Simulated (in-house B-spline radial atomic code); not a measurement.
# Am²⁸⁺: excited configurations

How much energy does it take to promote electrons of Am²⁸⁺ to other shells? Each configuration is solved by itself and compared with the reference.

Program: in-house B-spline radial atomic code version 1. Level of theory: Dirac-Hartree-Fock, average of configuration, Fermi nucleus, basis-set limit. These are calculated values, not measurements, unless marked.

## 1. Starting point

```
element       : americium (Z = 95)
charge        : +28
electrons     : 67
configuration : [Kr] 4d10 4f14 5s2 5p5
Hamiltonian   : Dirac-Coulomb
nucleus       : Fermi, rms radius 5.905 fm
```

The outer shells:

[Kr] 4d10 4f14 5s2 5p5
```
[Kr] core
4d [↑↓][↑↓][↑↓][↑↓][↑↓]
4f [↑↓][↑↓][↑↓][↑↓][↑↓][↑↓][↑↓]
5s [↑↓]
5p [↑↓][↑↓][↑ ]
```

The boxes draw the filling by Hund's rule, which heavy ions in jj coupling don't follow; these runs average over all states of the configuration.

Settings of the run:

```ini
Z = 95
electrons = 67.0
configuration = [Kr] 4d10 4f14 5s2 5p5
hamiltonian = dirac
method = hf
spin_polarised = False
nucleus = fermi
rms_radius = 5.9048
mass_number = 243
atomic_mass = 243.061379889
speed_of_light = 137.035999084
```

From the earlier run of the reference: total energy -30160.713919 hartree. Levels, eight at most:

| orbital | occupation | energy (eV) | <r> (bohr) |
| --- | --- | --- | --- |
| 4p3/2 | 4 | -1924.92 | 0.3348 |
| 4d3/2 | 4 | -1640.29 | 0.3293 |
| 4d5/2 | 6 | -1587.14 | 0.3396 |
| 4f5/2 | 6 | -1215.64 | 0.3224 |
| 4f7/2 | 8 | -1201.38 | 0.3273 |
| 5s1/2 | 2 | -1055.89 | 0.5930 |
| 5p1/2 | 1.66667 | -976.25 | 0.6054 |
| 5p3/2 | 3.33333 | -891.09 | 0.6602 |

## 2. Run with [Kr] 4d10 4f13 5s2 5p5 5d1

Changes to the settings of step 1:

```diff
@@ -2,3 +2,3 @@
 electrons = 67.0
-configuration = [Kr] 4d10 4f14 5s2 5p5
+configuration = [Kr] 4d10 4f13 5s2 5p5 5d1
 hamiltonian = dirac
```

Main fields of the result record, rounded:

```text
{
  "status": "converged",
  "iterations": 9,
  "energy [hartree]": {"total": -30145.0337215, "kinetic": 37578.7688702, "nuclear": -76437.752413, "coulomb": 9174.4896725, "exact_exchange": -460.539851219},
  "breit [hartree]": {"gaunt": 47.07769, "retardation": -4.935598, "frequency_dependence": -1.176604},
  "qed [hartree]": {"self_energy": 39.01012, "uehling": -10.21868, "wichmann_kroll": 0.564122},
  "total_with_corrections [hartree]": -30074.6743207,
  "orbitals [hartree, bohr; first row names the columns]": [
    ["name", "occ", "eps", "<r>"],
    ["1s1/2", 2.0, -4656.5026, 0.013016],
    ["2s1/2", 2.0, -911.38187, 0.053766],
    ["2p1/2", 2.0, -879.93892, 0.043389],
    ["2p3/2", 4.0, -714.56527, 0.053993],
    ["3s1/2", 2.0, -257.08389, 0.13992],
    ["3p1/2", 2.0, -242.79684, 0.1313],
    ["3p3/2", 4.0, -203.89529, 0.15017],
    ["3d3/2", 4.0, -181.59268, 0.12943],
    ["3d5/2", 6.0, -173.89642, 0.13496],
    ["4s1/2", 2.0, -88.741845, 0.30128],
    ["4p1/2", 2.0, -82.16084, 0.29919],
    ["4p3/2", 4.0, -71.518775, 0.33361],
    ["4d3/2", 4.0, -61.052487, 0.32782],
    ["4d5/2", 6.0, -59.07944, 0.33794],
    ["4f5/2", 5.5714, -45.528956, 0.31979],
    ["4f7/2", 7.4286, -44.997152, 0.32453],
    ["5s1/2", 2.0, -39.189728, 0.58964],
    ["5p1/2", 1.6667, -36.263081, 0.60153],
    ["5p3/2", 3.3333, -33.08135, 0.65579],
    ["5d3/2", 0.4, -28.836856, 0.68521],
    ["5d5/2", 0.6, -28.278979, 0.70042]
  ],
  "sum_r [bohr^k]": {"-1": 804.8018, "1": 18.03577, "2": 7.768197},
  "energy_minus_base [hartree]": 15.6801973,
  "energy_minus_base_with_corrections [hartree]": 15.6936253
}
```

Run time: 1.7 s. Hardware: 1 thread, shared host.

energy_minus_base is the energy less that of the reference run.

## 3. Configuration [Kr] 4d10 4f14 5s2 5p4 8f1

Changes to the settings of step 2:

```diff
@@ -2,3 +2,3 @@
 electrons = 67.0
-configuration = [Kr] 4d10 4f13 5s2 5p5 5d1
+configuration = [Kr] 4d10 4f14 5s2 5p4 8f1
 hamiltonian = dirac
```

Results of the run:

```text
{
  "status": "converged",
  "iterations": 9,
  "energy [hartree]": {"total": -30134.7177456, "kinetic": 37561.5691709, "nuclear": -76395.4385966, "coulomb": 9161.4619858, "exact_exchange": -462.310305712},
  "breit [hartree]": {"gaunt": 47.01646, "retardation": -4.925061, "frequency_dependence": -1.17371},
  "qed [hartree]": {"self_energy": 38.99979, "uehling": -10.21761, "wichmann_kroll": 0.5640496},
  "total_with_corrections [hartree]": -30064.4155145,
  "orbitals [hartree, bohr; first row names the columns]": [
    ["name", "occ", "eps", "<r>"],
    ["1s1/2", 2.0, -4656.9043, 0.013016],
    ["2s1/2", 2.0, -911.6097, 0.053761],
    ["2p1/2", 2.0, -880.20143, 0.043384],
    ["2p3/2", 4.0, -714.78626, 0.053986],
    ["3s1/2", 2.0, -257.12107, 0.13992],
    ["3p1/2", 2.0, -242.84381, 0.1313],
    ["3p3/2", 4.0, -203.93537, 0.15018],
    ["3d3/2", 4.0, -181.66035, 0.12943],
    ["3d5/2", 6.0, -173.95786, 0.13497],
    ["4s1/2", 2.0, -88.943593, 0.3019],
    ["4p1/2", 2.0, -82.363311, 0.2999],
    ["4p3/2", 4.0, -71.785776, 0.3345],
    ["4d3/2", 4.0, -61.339279, 0.32889],
    ["4d5/2", 6.0, -59.382196, 0.33911],
    ["4f5/2", 6.0, -45.73992, 0.32166],
    ["4f7/2", 8.0, -45.21456, 0.3265],
    ["5s1/2", 2.0, -39.570072, 0.59024],
    ["5p1/2", 1.3333, -36.724247, 0.60218],
    ["5p3/2", 2.6667, -33.558578, 0.65617],
    ["8f5/2", 0.42857, -7.7861953, 2.5954],
    ["8f7/2", 0.57143, -7.7611818, 2.6043]
  ],
  "sum_r [bohr^k]": {"-1": 804.3564, "1": 19.67436, "2": 14.53959},
  "energy_minus_base [hartree]": 25.9961733,
  "energy_minus_base_with_corrections [hartree]": 25.9524314
}
```

Run time: 1.8 s. Hardware: 1 thread, shared host.

## 4. Run with [Kr] 4d9 4f14 5s2 5p5 7g1

Changes to the settings of step 3:

```diff
@@ -2,3 +2,3 @@
 electrons = 67.0
-configuration = [Kr] 4d10 4f14 5s2 5p4 8f1
+configuration = [Kr] 4d9 4f14 5s2 5p5 7g1
 hamiltonian = dirac
```

Results of the run:

```text
{
  "status": "converged",
  "iterations": 9,
  "energy [hartree]": {"total": -30110.9661292, "kinetic": 37542.5559839, "nuclear": -76310.0230094, "coulomb": 9115.21709237, "exact_exchange": -458.716196063},
  "breit [hartree]": {"gaunt": 46.99829, "retardation": -4.922717, "frequency_dependence": -1.176428},
  "qed [hartree]": {"self_energy": 39.01143, "uehling": -10.21974, "wichmann_kroll": 0.56418},
  "total_with_corrections [hartree]": -30040.6727764,
  "orbitals [hartree, bohr; first row names the columns]": [
    ["name", "occ", "eps", "<r>"],
    ["1s1/2", 2.0, -4657.8652, 0.013016],
    ["2s1/2", 2.0, -912.62701, 0.053759],
    ["2p1/2", 2.0, -881.22062, 0.043382],
    ["2p3/2", 4.0, -715.80156, 0.053981],
    ["3s1/2", 2.0, -257.98711, 0.13987],
    ["3p1/2", 2.0, -243.72695, 0.13125],
    ["3p3/2", 4.0, -204.78761, 0.1501],
    ["3d3/2", 4.0, -182.53072, 0.1295],
    ["3d5/2", 6.0, -174.81949, 0.13504],
    ["4s1/2", 2.0, -89.492199, 0.3012],
    ["4p1/2", 2.0, -82.888716, 0.29911],
    ["4p3/2", 4.0, -72.246976, 0.33352],
    ["4d3/2", 3.6, -61.887302, 0.32747],
    ["4d5/2", 5.4, -59.914812, 0.33753],
    ["4f5/2", 6.0, -46.268104, 0.31954],
    ["4f7/2", 8.0, -45.7362, 0.32427],
    ["5s1/2", 2.0, -39.849029, 0.58759],
    ["5p1/2", 1.6667, -36.898195, 0.59909],
    ["5p3/2", 3.3333, -33.67997, 0.65273],
    ["7g7/2", 0.44444, -9.1747591, 2.0057],
    ["7g9/2", 0.55556, -9.1681571, 2.0077]
  ],
  "sum_r [bohr^k]": {"-1": 803.4573, "1": 19.31101, "2": 11.78177},
  "energy_minus_base [hartree]": 49.7477897,
  "energy_minus_base_with_corrections [hartree]": 49.6951696
}
```

Run time: 2.1 s. Hardware: 1 thread, shared host.

## 5. [Kr] 4d9 4f14 5s2 5p6

Changes to the settings of step 4:

```diff
@@ -2,3 +2,3 @@
 electrons = 67.0
-configuration = [Kr] 4d9 4f14 5s2 5p5 7g1
+configuration = [Kr] 4d9 4f14 5s2 5p6
 hamiltonian = dirac
```

Results of the run:

```text
{
  "status": "converged",
  "iterations": 9,
  "energy [hartree]": {"total": -30135.8251131, "kinetic": 37571.4196611, "nuclear": -76426.9569563, "coulomb": 9180.88798759, "exact_exchange": -461.175805389},
  "breit [hartree]": {"gaunt": 47.04865, "retardation": -4.930231, "frequency_dependence": -1.178529},
  "qed [hartree]": {"self_energy": 39.01581, "uehling": -10.21988, "wichmann_kroll": 0.5642006},
  "total_with_corrections [hartree]": -30065.4867343,
  "orbitals [hartree, bohr; first row names the columns]": [
    ["name", "occ", "eps", "<r>"],
    ["1s1/2", 2.0, -4656.6587, 0.013016],
    ["2s1/2", 2.0, -911.51158, 0.053761],
    ["2p1/2", 2.0, -880.0916, 0.043384],
    ["2p3/2", 4.0, -714.6903, 0.053984],
    ["3s1/2", 2.0, -256.96259, 0.13989],
    ["3p1/2", 2.0, -242.69993, 0.13126],
    ["3p3/2", 4.0, -203.7729, 0.15012],
    ["3d3/2", 4.0, -181.49508, 0.12953],
    ["3d5/2", 6.0, -173.78796, 0.13507],
    ["4s1/2", 2.0, -88.566007, 0.30134],
    ["4p1/2", 2.0, -81.96609, 0.29899],
    ["4p3/2", 4.0, -71.339926, 0.33334],
    ["4d3/2", 3.6, -60.964893, 0.32791],
    ["4d5/2", 5.4, -58.996621, 0.33799],
    ["4f5/2", 6.0, -45.337581, 0.32023],
    ["4f7/2", 8.0, -44.807234, 0.32497],
    ["5s1/2", 2.0, -39.210492, 0.59016],
    ["5p1/2", 2.0, -36.177257, 0.60226],
    ["5p3/2", 4.0, -32.991305, 0.65683]
  ],
  "sum_r [bohr^k]": {"-1": 804.6882, "1": 17.98054, "2": 7.687229},
  "energy_minus_base [hartree]": 24.8888058,
  "energy_minus_base_with_corrections [hartree]": 24.8812116
}
```

Run time: 1.4 s. Hardware: 1 thread, shared host.

## 6. [Kr] 4d10 4f13 5s2 5p5 6d1

Changes to the settings of step 5:

```diff
@@ -2,3 +2,3 @@
 electrons = 67.0
-configuration = [Kr] 4d9 4f14 5s2 5p6
+configuration = [Kr] 4d10 4f13 5s2 5p5 6d1
 hamiltonian = dirac
```

Results of the run:

```text
{
  "status": "converged",
  "iterations": 9,
  "energy [hartree]": {"total": -30133.9576735, "kinetic": 37567.9631069, "nuclear": -76382.2893764, "coulomb": 9140.18890076, "exact_exchange": -459.820304839},
  "breit [hartree]": {"gaunt": 47.06808, "retardation": -4.933887, "frequency_dependence": -1.176758},
  "qed [hartree]": {"self_energy": 39.01182, "uehling": -10.21912, "wichmann_kroll": 0.5641461},
  "total_with_corrections [hartree]": -30063.6050341,
  "orbitals [hartree, bohr; first row names the columns]": [
    ["name", "occ", "eps", "<r>"],
    ["1s1/2", 2.0, -4657.0947, 0.013016],
    ["2s1/2", 2.0, -911.97116, 0.053766],
    ["2p1/2", 2.0, -880.53021, 0.043388],
    ["2p3/2", 4.0, -715.15361, 0.053992],
    ["3s1/2", 2.0, -257.6373, 0.13991],
    ["3p1/2", 2.0, -243.35319, 0.13129],
    ["3p3/2", 4.0, -204.445, 0.15015],
    ["3d3/2", 4.0, -182.14856, 0.12942],
    ["3d5/2", 6.0, -174.45033, 0.13494],
    ["4s1/2", 2.0, -89.246427, 0.30119],
    ["4p1/2", 2.0, -82.66459, 0.29909],
    ["4p3/2", 4.0, -72.014134, 0.33345],
    ["4d3/2", 4.0, -61.544615, 0.3276],
    ["4d5/2", 6.0, -59.568866, 0.33769],
    ["4f5/2", 5.5714, -46.027971, 0.31938],
    ["4f7/2", 7.4286, -45.494981, 0.32411],
    ["5s1/2", 2.0, -39.557446, 0.58774],
    ["5p1/2", 1.6667, -36.608251, 0.59926],
    ["5p3/2", 3.3333, -33.393625, 0.65311],
    ["6d3/2", 0.4, -17.563559, 1.161],
    ["6d5/2", 0.6, -17.30781, 1.1792]
  ],
  "sum_r [bohr^k]": {"-1": 804.218, "1": 18.48775, "2": 8.730354},
  "energy_minus_base [hartree]": 26.7562453,
  "energy_minus_base_with_corrections [hartree]": 26.7629119
}
```

Wall time 1.8 s (1 thread, shared host).

## 7. The excitation energies

| net move | configuration | energy above the reference (eV) | with Breit, QED, recoil (eV) | largest <r> (bohr) |
| --- | --- | --- | --- | --- |
| 4f → 5d | [Kr] 4d10 4f13 5s2 5p5 5d1 | 426.68 | 427.05 | 0.700 |
| 4d → 5p | [Kr] 4d9 4f14 5s2 5p6 | 677.26 | 677.05 | 0.657 |
| 5p → 8f | [Kr] 4d10 4f14 5s2 5p4 8f1 | 707.39 | 706.20 | 2.60 |
| 4f → 6d | [Kr] 4d10 4f13 5s2 5p5 6d1 | 728.07 | 728.26 | 1.18 |
| 4d → 7g | [Kr] 4d9 4f14 5s2 5p5 7g1 | 1353.71 | 1352.27 | 2.01 |

Quantum defects of the promoted electron, δ = n − ζ/√(−2ε) with ζ = 29 and ε its orbital energy in hartree:

| promotion | δ |
| --- | --- |
| 5p → 8f | 0.644 |
| 4f → 6d | 1.085 |
| 4d → 7g | 0.229 |

The lowest of them is 4f → 5d at 426.68 eV and the highest 4d → 7g at 1353.71 eV. 1 of them lies more than 2 % above the ionisation threshold that Koopmans' theorem gives (891.09 eV), where such states can decay by emitting an electron. Of those tabulated, the defect is largest for 6d (1.09) and least for 7g (0.23). These are averages over configurations, without correlation, not spectroscopic levels.
